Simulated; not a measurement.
# Ti3Se (P-6m2): notebook

The runs below take Ti3Se through band structure, with PBE+U.

Program: an electronic-structure code. These are calculated values, not measurements. Logs are shortened: lines on timing, memory, paths and dates and some standing lists are left out, and cuts for length are marked.

### Step 1. The crystal as given

The structure is hexagonal, space group P-6m2 (No. 187). Conventional cell: a = 3.197 Å, b = 3.197 Å, c = 7.943 Å, α = 90.00°, β = 90.00°, γ = 120.00°. Se (site symmetry -6m2) is surrounded by 6 Ti at 2.58 Å. Ti (site symmetry -6m2) is surrounded by 12 Ti at 2.85 to 3.20 Å. Ti (site symmetry 3m) is surrounded by 3 Se at 2.58 Å and 3 Ti at 2.85 Å.

The cell comes from a database or a generator and needn't be the stable form of this composition.

### Step 2. Band structure, PBE+U

Input file input.yaml:

```yaml
crystal:
  lattice:
    - [3.1974455988, 0.0, 0.0]
    - [-1.5987227994, 2.7690691158, 0.0]
    - [0.0, 0.0, 7.942745]
  atoms:
    - { symbol: Se, position: [0.0, 0.0, 0.0] }
    - { symbol: Ti, position: [0.6666666667, 0.3333333333, 0.5] }
    - { symbol: Ti, position: [0.3333333333, 0.6666666667, 0.772902] }
    - { symbol: Ti, position: [0.3333333333, 0.6666666667, 0.227098] }
hamiltonian:
  xc: pbe
  pseudopotentials: { kind: paw }
  hubbard: { sites: [{ species: Ti, l: d, u_eff: 4.0 }] }
kpoints:
  mp_grid: { grid: [10, 10, 4] }
  band_path:
    path:
      - [[0.0, 0.0, 0.0], [0.5, 0.0, 0.0], [0.3333333333, 0.3333333333, 0.0], [0.0, 0.0, 0.0], [0.0, 0.0, 0.5], [0.5, 0.0, 0.5], [0.3333333333, 0.3333333333, 0.5], [0.0, 0.0, 0.5]]
      - [[0.5, 0.0, 0.5], [0.5, 0.0, 0.0]]
      - [[0.3333333333, 0.3333333333, 0.0], [0.3333333333, 0.3333333333, 0.5]]
    npoints: 14
scf:
  occupations: { method: fermi_dirac, width: 0.05 }
  n_extra_bands: 10
output:
  forces: true
  stress: true
  eigenvalues: true
  fatbands: true
  write_density: true
  write_potential: true
  elf: true
  volumetric_format: npy
```

Potentials or basis: built-in PAW.

The run is started by

```console
$ dft run input.yaml --threads 2 --pin off --max-ram 5632MiB --backend cpu --events-out ev --progress --plain --runs-dir out
```

Log:

```text
Warning: RAYON_NUM_THREADS=2 ignored (pool sized by the plan → 2); use --threads N
Se: projections on atomic orbitals take those of the free atom [Ar] 3d10 4s2 4p4, of charge +0.00 (hamiltonian.pseudopotentials.projection_atoms); the dataset's partial waves leave at most 2.3e-6 of an orbital's norm unspanned inside its sphere
Ti: projections on atomic orbitals take those of the free atom [Ne] 3s2 3p6 3d2 4s2, of charge +0.00 (hamiltonian.pseudopotentials.projection_atoms); the dataset's partial waves leave at most 4.1e-7 of an orbital's norm unspanned inside its sphere
scf.n_extra_bands = 10 over 26 filled bands (N_el = 52.0): the run solves 36 bands
Engine: dft, x86_64-unknown-linux-gnu
Pseudopotentials: kind: paw
Pseudopotential: Se, paw, valence charge 16, recommended cutoff 420 eV (normal), Se.paw
Pseudopotential: Ti, paw, valence charge 12, recommended cutoff 420 eV (normal), Ti.paw
Functional definition: PBE
  parameter kappa = 0.804
  parameter beta = 0.06672455060314922
  exchange = pbe_x(kappa = kappa, mu = beta*pi^2/3)
  correlation = pbe_c(beta = beta)
Crystal: 4 atoms, lattice volume = 70.325 Å³
Basis set: ecut = 420 eV, 1371 PW (Γ), exchange–correlation on 48×48×108 points (8 copies of the dense FFT grid, shifted against one another)
Bands: 36, of which v1, the nominal top of the filled ones, is band 26 counted from 1 (25 counted from 0)
Symmetry: 12 space group operations
Space group: P-6m2 (ITA 187), of the structure as read, at distance tolerance 4.1e-5 Å
k-points: 42 of 400 (time reversal used)
Non-local potential: Se, projectors of the file, l = 0: 2, l = 1: 2, l = 2: 3, l = 3: 1
Non-local potential: Ti, projectors of the file, l = 0: 3, l = 1: 2, l = 2: 3, l = 3: 1
PAW form: soft (Blöchl's): semilocal exchange-correlation on the pseudo side does not see the compensation charge
PAW one-centre angular grid: Se, 590 points (default); XC on 64 Gauss nodes
PAW one-centre angular grid: Ti, 590 points (default); XC on 64 Gauss nodes
Initial density: superposition of atomic densities (chi_scale 0.1, normalization cell, long waves of neutral atoms under a Hubbard term (reshape's long-wave potential 0.94 eV rms, cloud 2.80 Å wide))
Initial wavefunctions: pseudopotential atomic-orbital guess
Functional: x = pbe(κ = 0.804, μ = 0.2195149727645171), c = pbe(β = 0.06672455060314922)
SCF iter   1: F=—  HF=-12968.285506 eV  |F-HF|=—  |Δ(HF+E_count)|=         —  Δρ=2.21e-1  dr2=2.10e2  ethr=3.10e-3  ⟨swp⟩=5.2  Hψ=4907  notcnv=0
preconditioner: auto → Kerker (q_TF=auto, 2.594 Å⁻¹)  [metal: Δε(μ)=0.058 eV  Ē_g=5.044 eV  σ=0.050 eV  W_gap=0.28  n_scr=24 (ndim 8)  ℏωp=18.8 eV  f_vac=0.000  D(μ)=3.90/eV (n_scr^D=38)]
SCF iter   2: F=—  HF=-12963.392303 eV  |F-HF|=—  |Δ(HF+E_count)|=    4.89e0  Δρ=1.74e-1  dr2=3.21e1  ethr=3.10e-3  ⟨swp⟩=3.8  Hψ=3608  notcnv=0  defer=79
SCF iter   3: F=—  HF=-12959.588935 eV  |F-HF|=—  |Δ(HF+E_count)|=    3.80e0  Δρ=6.31e-2  dr2=8.67e0  ethr=3.10e-3  ⟨swp⟩=3.2  Hψ=3536  notcnv=0  defer=75
SCF iter   4: F=—  HF=-12958.392012 eV  |F-HF|=—  |Δ(HF+E_count)|=    1.20e0  Δρ=4.73e-2  dr2=8.97e0  ethr=3.10e-3  ⟨swp⟩=3.9  Hψ=4356  notcnv=0  defer=64
SCF iter   5: F=—  HF=-12957.724394 eV  |F-HF|=—  |Δ(HF+E_count)|=   6.68e-1  Δρ=2.79e-2  dr2=2.43e0  ethr=3.10e-3  ⟨swp⟩=2.7  Hψ=2269  notcnv=0  defer=61
SCF iter   6: F=—  HF=-12957.590776 eV  |F-HF|=—  |Δ(HF+E_count)|=   1.34e-1  Δρ=1.13e-2  dr2=1.56e-1  ethr=3.10e-3  ⟨swp⟩=2.3  Hψ=2164  notcnv=0  defer=66
SCF iter   7: F=—  HF=-12957.628083 eV  |F-HF|=—  |Δ(HF+E_count)|=   3.73e-2  Δρ=7.69e-3  dr2=6.33e-2  ethr=3.00e-4  ⟨swp⟩=3.3  Hψ=3106  notcnv=0  defer=56
SCF iter   8: F=—  HF=-12957.620720 eV  |F-HF|=—  |Δ(HF+E_count)|=   7.36e-3  Δρ=3.52e-3  dr2=1.22e-2  ethr=1.22e-4  ⟨swp⟩=2.3  Hψ=2824  notcnv=0  defer=56
SCF iter   9: F=—  HF=-12957.622306 eV  |F-HF|=—  |Δ(HF+E_count)|=   1.59e-3  Δρ=1.24e-3  dr2=1.11e-3  ethr=2.34e-5  ⟨swp⟩=2.1  Hψ=1996  notcnv=0  defer=56
SCF iter  10: F=—  HF=-12957.623258 eV  |F-HF|=—  |Δ(HF+E_count)|=   9.52e-4  Δρ=5.78e-4  dr2=3.05e-4  ethr=2.13e-6  ⟨swp⟩=2.0  Hψ=2512  notcnv=0  defer=56
SCF iter  11: F=—  HF=-12957.623413 eV  |F-HF|=—  |Δ(HF+E_count)|=   1.55e-4  Δρ=5.22e-4  dr2=4.06e-4  ethr=5.86e-7  ⟨swp⟩=2.4  Hψ=2464  notcnv=0  defer=55
SCF iter  12: F=—  HF=-12957.623437 eV  |F-HF|=—  |Δ(HF+E_count)|=   2.43e-5  Δρ=1.73e-4  dr2=2.30e-5  ethr=5.86e-7  ⟨swp⟩=1.8  Hψ=1567  notcnv=0  defer=55
SCF iter  13: F=—  HF=-12957.623457 eV  |F-HF|=—  |Δ(HF+E_count)|=   2.01e-5  Δρ=9.08e-5  dr2=9.00e-6  ethr=4.42e-8  ⟨swp⟩=2.7  Hψ=2343  notcnv=0  defer=55
SCF iter  14: F=—  HF=-12957.623461 eV  |F-HF|=—  |Δ(HF+E_count)|=   3.32e-6  Δρ=3.47e-5  dr2=1.58e-6  ethr=1.73e-8  ⟨swp⟩=2.0  Hψ=1765  notcnv=0  defer=55
SCF iter  15: F=—  HF=-12957.623461 eV  |F-HF|=—  |Δ(HF+E_count)|=   2.45e-7  Δρ=9.52e-6  dr2=1.43e-7  ethr=3.04e-9  ⟨swp⟩=2.0  Hψ=1645  notcnv=0  defer=55
SCF iter  16: F=-12957.623461 eV  HF=-12957.623461 eV  |F-HF|=1.95e-8  |Δ(HF+E_count)|=   2.40e-8  Δρ=2.96e-6  dr2=2.00e-8  ethr=1.92e-10  ⟨swp⟩=12.1  Hψ=9294  notcnv=0
SCF 1 converged in 16 iterations: F = -12957.623461 eV  dr2 = 2.00e-8
NSCF: frozen V_eff on 129 k-points
SCF converged after 16 iterations
Free energy (F): -12957.623461 eV
Harris-Foulkes:  -12957.623461 eV  (|F-HF|=1.95e-8)
Internal energy: -12957.600200 eV  (E = F + TS)
E sigma→0 (E₀):  -12957.611830 eV
Entropy (-TS):   -0.023261 eV (-5.815 meV/atom)
Fermi energy:    13.940923 eV
--- Per-component energies (eV) ---
  E_band       = -793.309517
  E_kinetic    = 934.887940
  E_local      = -4854.675195  (includes V_loc(G=0)·N_el)
  E_nonlocal   = -575.368002
  E_hartree    = 2224.963051
  E_xc         = -398.554347
  E_vxc        = -466.669462  (∫ρ·V_xc dr)
  E_hubbard    = 12.122827  (on-site DFT+U / exact-exchange correction)
  E_vhub       = 7.011227  (the Hubbard potential's part of the band-sum identity)
  E_paw        = -5051.031297  (= ΣΔE_a)
  E_vpaw       = -288.423701  (= ΣTr[D̂ρ^β])
  E_aug_tail   = -0.000249  (compensation charges beyond the density's cutoff)
  E_ewald      = -5249.944928
  E_smearing   = -0.023261  (= −TS)
  E_closure    = -0.000000  (closes the sum)
  Σ components = -12957.623461   (vs F -12957.623461, Δ=0.00e0)
--- Forces (eV/Å), atoms counted from 1 ---
  atom   1  Se     0.00000000    -0.00000000     0.00000000
  atom   2  Ti     0.00000000     0.00000000     0.00000000
  atom   3  Ti     0.00000000     0.00000000    -0.02686290
  atom   4  Ti     0.00000000     0.00000000     0.02686290
  max |Σ_I F_I| component: 9.25e-18 eV/Å
--- Stress (GPa, compression-positive) ---
        4.221351       0.000000       0.000000
        0.000000       4.221351       0.000000
        0.000000       0.000000       7.191825
  P = ⅓ Tr σ = 5.2115 GPa (52.115 kbar)
--- Band table (eV; the first three rows and the last of 42) ---
  k-point 0: bands = ["-44.0296", "-44.0099", "-43.8470", "-34.5767", "-34.5767", "-34.5758", "-34.5577", "-34.5577", "-20.4732", "-20.3924", "-20.1207", "-20.1207", "-20.0951", "-20.0951", "-19.9757", "-19.9757", "-19.9303", "-1.8377", "6.9961", "8.5875", "11.5978", "12.4582", "12.4582", "13.3129", "14.0032", "14.0032", "14.4454", "14.4454", "14.4893", "14.9330", "15.5617", "15.5617", "15.6901", "15.6901", "16.5459", "16.5459"]
  k-point 1: bands = ["-44.0287", "-44.0113", "-43.8467", "-34.5767", "-34.5767", "-34.5758", "-34.5577", "-34.5577", "-20.4900", "-20.3712", "-20.1197", "-20.1197", "-20.0963", "-20.0963", "-19.9754", "-19.9754", "-19.9346", "-1.8359", "6.8066", "9.0526", "11.3030", "12.4225", "12.4225", "13.2031", "14.1704", "14.1704", "14.2723", "14.4898", "14.4898", "15.1285", "15.3496", "15.3496", "15.6190", "15.6190", "16.3862", "16.3862"]
  k-point 2: bands = ["-44.0275", "-44.0129", "-43.8464", "-34.5767", "-34.5767", "-34.5758", "-34.5577", "-34.5577", "-20.5023", "-20.3545", "-20.1186", "-20.1186", "-20.0976", "-20.0976", "-19.9752", "-19.9752", "-19.9390", "-1.8340", "6.6632", "9.6471", "10.8059", "12.3899", "12.3899", "13.1466", "14.1076", "14.3673", "14.3673", "14.5928", "14.5928", "15.1009", "15.1009", "15.2600", "15.4549", "15.4549", "16.3758", "16.3758"]
  k-point 41: bands = ["-43.9825", "-43.9815", "-43.8354", "-34.5785", "-34.5781", "-34.5724", "-34.5550", "-34.5533", "-20.4095", "-20.3505", "-20.3233", "-20.2974", "-20.2352", "-20.2287", "-20.0687", "-20.0361", "-19.9331", "0.3417", "7.5563", "8.4342", "9.0497", "12.3551", "12.6965", "12.8569", "12.9622", "13.6619", "13.8842", "14.1543", "15.0523", "15.7493", "15.9708", "16.2078", "16.4950", "16.6393", "17.0197", "17.1096"]
Occupation matrices written to <dir>
```

Run time: 19 s. Hardware: 2 threads of Intel Xeon Platinum 8375C at 2.90GHz (Ice Lake), shared host; peak memory 0.63 GiB.

Results:

| Item | Value |
| --- | --- |
| Free energy | -12957.6235 eV |
| Pressure | 5.2 GPa |
| Largest force | 0.027 eV/Å |
| Band gap on the k mesh | none (metal or under the smearing width) |

Forces in eV/Å, atoms in the order of the input:
```
Se   0.000  0.000  0.000
Ti   0.000  0.000  0.000
Ti   0.000  0.000 -0.027
Ti   0.000  0.000  0.027
```

Stress tensor (GPa, compression positive):
```
4.22 0.00 0.00
0.00 4.22 0.00
0.00 0.00 7.19
```

Levels at the corners of the path, in eV from the Fermi level:
| point | band 22 | band 23 | band 24 | band 25 | band 26 | band 27 | band 28 | band 29 | band 30 | band 31 |
| --- | --- | --- | --- | --- | --- | --- | --- | --- | --- | --- |
| Γ | -1.48 | -1.48 | -0.63 | 0.06 | 0.06 | 0.50 | 0.50 | 0.55 | 0.99 | 1.62 |
| M | -2.06 | -1.70 | -1.68 | -0.97 | -0.66 | 0.33 | 0.69 | 0.80 | 2.16 | 2.36 |
| K | -1.39 | -1.15 | -1.14 | -0.84 | -0.41 | -0.38 | 0.39 | 1.53 | 1.96 | 1.98 |
| Γ | -1.48 | -1.48 | -0.63 | 0.06 | 0.06 | 0.50 | 0.50 | 0.55 | 0.99 | 1.62 |
| A | -1.55 | -1.55 | -0.79 | 0.17 | 0.43 | 0.43 | 0.65 | 0.65 | 1.16 | 1.16 |
| L | -2.10 | -1.54 | -1.53 | -1.08 | -0.99 | 0.54 | 0.82 | 1.13 | 1.25 | 2.41 |
| H | -1.40 | -1.22 | -1.13 | -0.97 | -0.24 | -0.09 | 0.16 | 1.18 | 1.89 | 1.97 |
| A | -1.55 | -1.55 | -0.79 | 0.17 | 0.43 | 0.43 | 0.65 | 0.65 | 1.16 | 1.16 |
| L | -2.10 | -1.54 | -1.53 | -1.08 | -0.99 | 0.54 | 0.82 | 1.13 | 1.25 | 2.41 |
| M | -2.06 | -1.70 | -1.68 | -0.97 | -0.66 | 0.33 | 0.69 | 0.80 | 2.16 | 2.36 |
| K | -1.39 | -1.15 | -1.14 | -0.84 | -0.41 | -0.38 | 0.39 | 1.53 | 1.96 | 1.98 |
| H | -1.40 | -1.22 | -1.13 | -0.97 | -0.24 | -0.09 | 0.16 | 1.18 | 1.89 | 1.97 |

Eigenvalues of the final occupation matrices:
```
  site  spin  trace               eigenvalues
site 1     1   1.41  0.25 0.25 0.29 0.30 0.30
site 2     1   1.45  0.22 0.22 0.33 0.33 0.36
site 3     1   1.45  0.22 0.22 0.33 0.33 0.36
```

Caveat: U without spin polarisation on a metal has little footing.

### Step 3. Band structure, PBE+U

input.yaml: that of step 2 with these lines changed.

```diff
@@ -13,3 +13,3 @@
   pseudopotentials: { kind: paw }
-  hubbard: { sites: [{ species: Ti, l: d, u_eff: 4.0 }] }
+  hubbard: { sites: [{ species: Ti, l: d, u_eff: 5.0 }] }
 kpoints:
@@ -29,6 +29,2 @@
   eigenvalues: true
-  fatbands: true
-  write_density: true
-  write_potential: true
-  elf: true
-  volumetric_format: npy
+  fatbands: false
```

Potentials or basis: built-in PAW.

The run is started by

```console
$ dft run input.yaml --threads 2 --pin off --max-ram 5632MiB --backend cpu --events-out ev --progress --plain --runs-dir out
```

Wall time 16 s (2 threads of Intel Xeon Platinum 8375C at 2.90GHz (Ice Lake), shared host); peak memory 0.61 GiB.

Results (log left out):

```
Free energy            : -12954.6298 eV
Pressure               : 7.8 GPa
Largest force          : 0.115 eV/Å
Band gap on the k mesh : none (metal or under the smearing width)
```

Forces on the atoms (eV/Å):
```
Se   0.000  0.000  0.000
Ti   0.000  0.000  0.000
Ti   0.000  0.000  0.115
Ti   0.000  0.000 -0.115
```

Stress tensor (GPa, compression positive):
```
 6.22  0.00  0.00
 0.00  6.22  0.00
 0.00  0.00 11.05
```

Levels at the corners of the path, in eV from the Fermi level:
```csv
point,band 24,band 25,band 26,band 27,band 28,band 29
Γ,-0.71,0.13,0.13,0.30,0.83,0.83
M,-1.60,-0.99,-0.70,0.37,0.65,0.99
K,-0.88,-0.77,-0.62,-0.25,0.78,1.67
Γ,-0.71,0.13,0.13,0.30,0.83,0.83
A,-0.83,-0.04,0.60,0.60,0.96,0.96
L,-1.29,-1.09,-1.09,0.61,0.71,1.29
H,-1.12,-0.68,-0.29,-0.09,0.55,1.29
A,-0.83,-0.04,0.60,0.60,0.96,0.96
L,-1.29,-1.09,-1.09,0.61,0.71,1.29
M,-1.60,-0.99,-0.70,0.37,0.65,0.99
K,-0.88,-0.77,-0.62,-0.25,0.78,1.67
H,-1.12,-0.68,-0.29,-0.09,0.55,1.29
```

Eigenvalues of the final occupation matrices:
```
  site  spin  trace               eigenvalues
site 1     1   1.39  0.22 0.22 0.24 0.36 0.36
site 2     1   1.44  0.18 0.18 0.31 0.31 0.45
site 3     1   1.44  0.18 0.18 0.31 0.31 0.45
```

Caveat: U without spin polarisation on a metal has little footing.

### Step 4. Band structure, PBE+U

input.yaml: that of step 3 with these lines changed.

```diff
@@ -13,3 +13,3 @@
   pseudopotentials: { kind: paw }
-  hubbard: { sites: [{ species: Ti, l: d, u_eff: 5.0 }] }
+  hubbard: { sites: [{ species: Ti, l: d, u_eff: 6.0 }] }
 kpoints:
```

The run is started by

```console
$ dft run input.yaml --threads 2 --pin off --max-ram 5632MiB --backend cpu --events-out ev --progress --plain --runs-dir out
```

Run time: 21 s. Hardware: 2 threads of Intel Xeon Platinum 8375C at 2.90GHz (Ice Lake), shared host; peak memory 0.61 GiB.

It converged, with:

```
Free energy            : -12951.8992 eV
Pressure               : 16.0 GPa
Largest force          : 0.239 eV/Å
Band gap on the k mesh : none (metal or under the smearing width)
```

Forces on the atoms (eV/Å):
```
Se   0.000  0.000  0.000
Ti   0.000  0.000  0.000
Ti   0.000  0.000  0.239
Ti   0.000  0.000 -0.239
```

Stress tensor (GPa, compression positive):
```
14.22  0.00  0.00
 0.00 14.22  0.00
 0.00  0.00 19.44
```

Levels at the corners of the path, in eV from the Fermi level:
| point | band 24 | band 25 | band 26 | band 27 | band 28 | band 29 |
| --- | --- | --- | --- | --- | --- | --- |
| Γ | -0.90 | -0.26 | 0.18 | 0.18 | 1.50 | 1.50 |
| M | -1.56 | -1.01 | -0.80 | 0.07 | 0.23 | 1.43 |
| K | -0.93 | -0.76 | -0.48 | 0.12 | 0.81 | 1.45 |
| Γ | -0.90 | -0.26 | 0.18 | 0.18 | 1.50 | 1.50 |
| A | -1.03 | -0.58 | 0.84 | 0.84 | 1.16 | 1.16 |
| L | -1.42 | -1.42 | -0.93 | 0.21 | 0.65 | 1.62 |
| H | -0.94 | -0.83 | -0.25 | 0.37 | 0.89 | 1.17 |
| A | -1.03 | -0.58 | 0.84 | 0.84 | 1.16 | 1.16 |
| L | -1.42 | -1.42 | -0.93 | 0.21 | 0.65 | 1.62 |
| M | -1.56 | -1.01 | -0.80 | 0.07 | 0.23 | 1.43 |
| K | -0.93 | -0.76 | -0.48 | 0.12 | 0.81 | 1.45 |
| H | -0.94 | -0.83 | -0.25 | 0.37 | 0.89 | 1.17 |

Eigenvalues of the final occupation matrices:
```
  site  spin  trace               eigenvalues
site 1     1   1.37  0.13 0.13 0.13 0.50 0.50
site 2     1   1.42  0.15 0.15 0.22 0.22 0.68
site 3     1   1.42  0.15 0.15 0.22 0.22 0.68
```

Caveat: U without spin polarisation on a metal has little footing.

### Step 5. Band structure, PBE+U

input.yaml: that of step 4 with these lines changed.

```diff
@@ -13,3 +13,3 @@
   pseudopotentials: { kind: paw }
-  hubbard: { sites: [{ species: Ti, l: d, u_eff: 6.0 }] }
+  hubbard: { sites: [{ species: Ti, l: d, u_eff: 8.0 }] }
 kpoints:
```

The run is started by

```console
$ dft run input.yaml --threads 2 --pin off --max-ram 5632MiB --backend cpu --events-out ev --progress --plain --runs-dir out
```

It took 17 s on 2 threads of Intel Xeon Platinum 8375C at 2.90GHz (Ice Lake), shared host; peak memory 0.61 GiB.

It converged, with:

| Quantity | Value |
| --- | --- |
| Free energy | -12946.8508 eV |
| Pressure | 28.9 GPa |
| Largest force | 0.273 eV/Å |
| Band gap on the k mesh | none (metal or under the smearing width) |

Forces in eV/Å, atoms in the order of the input:
```
Se   0.000  0.000  0.000
Ti   0.000  0.000  0.000
Ti   0.000  0.000  0.273
Ti   0.000  0.000 -0.273
```

Stress tensor (GPa, compression positive):
```
31.59  0.00  0.00
 0.00 31.59  0.00
 0.00  0.00 23.56
```

Levels at the corners of the path, in eV from the Fermi level:
| point | band 22 | band 23 | band 24 | band 25 | band 26 | band 27 | band 28 | band 29 | band 30 | band 31 |
| --- | --- | --- | --- | --- | --- | --- | --- | --- | --- | --- |
| Γ | -2.56 | -1.12 | -1.12 | -0.79 | -0.42 | 1.42 | 1.42 | 1.80 | 1.80 | 2.93 |
| M | -2.30 | -2.20 | -1.15 | -0.84 | -0.84 | 0.12 | 1.30 | 1.48 | 1.98 | 2.69 |
| K | -1.97 | -1.79 | -1.41 | -1.29 | 0.28 | 0.54 | 0.63 | 1.34 | 3.05 | 4.20 |
| Γ | -2.56 | -1.12 | -1.12 | -0.79 | -0.42 | 1.42 | 1.42 | 1.80 | 1.80 | 2.93 |
| A | -2.65 | -2.65 | -0.66 | -0.66 | 0.43 | 0.43 | 1.30 | 1.99 | 2.49 | 2.49 |
| L | -2.31 | -2.00 | -1.53 | -0.82 | -0.29 | 0.01 | 0.66 | 1.72 | 2.33 | 2.45 |
| H | -1.95 | -1.80 | -1.44 | -1.16 | 0.29 | 0.39 | 0.50 | 1.33 | 2.91 | 4.11 |
| A | -2.65 | -2.65 | -0.66 | -0.66 | 0.43 | 0.43 | 1.30 | 1.99 | 2.49 | 2.49 |
| L | -2.31 | -2.00 | -1.53 | -0.82 | -0.29 | 0.01 | 0.66 | 1.72 | 2.33 | 2.45 |
| M | -2.30 | -2.20 | -1.15 | -0.84 | -0.84 | 0.12 | 1.30 | 1.48 | 1.98 | 2.69 |
| K | -1.97 | -1.79 | -1.41 | -1.29 | 0.28 | 0.54 | 0.63 | 1.34 | 3.05 | 4.20 |
| H | -1.95 | -1.80 | -1.44 | -1.16 | 0.29 | 0.39 | 0.50 | 1.33 | 2.91 | 4.11 |

Eigenvalues of the final occupation matrices:
| site | spin | trace | eigenvalues |
| --- | --- | --- | --- |
| site 1 | 1 | 1.39 | 0.02 0.02 0.08 0.63 0.63 |
| site 2 | 1 | 1.38 | 0.06 0.06 0.09 0.58 0.58 |
| site 3 | 1 | 1.38 | 0.06 0.06 0.09 0.58 0.58 |

Caveat: the pressure on the cell as given is tens of GPa; U without spin polarisation on a metal has little footing.

### Step 6. The runs side by side

| U | gap on the mesh (eV) | pressure (GPa) | largest force (eV/Å) |
| --- | --- | --- | --- |
| Ti d U = 4 eV | none | 5.2 | 0.03 |
| Ti d U = 5 eV | none | 7.8 | 0.11 |
| Ti d U = 6 eV | none | 16.0 | 0.24 |
| Ti d U = 8 eV | none | 28.9 | 0.27 |

Alike in all rows: task band structure; level PBE+U; potentials or basis built-in PAW; no spin polarisation; cell as given; k mesh 10 × 10 × 4; cutoff (eV) 420; smearing fermi-dirac 0.05 eV.

Every run on the cell as given and a fine mesh finds a metal.

Caveats: U without spin polarisation on a metal has little footing; the pressure on the cell as given is tens of GPa (some runs).

Total energies depend on the potentials used, so only differences within one code and one set of settings carry meaning.
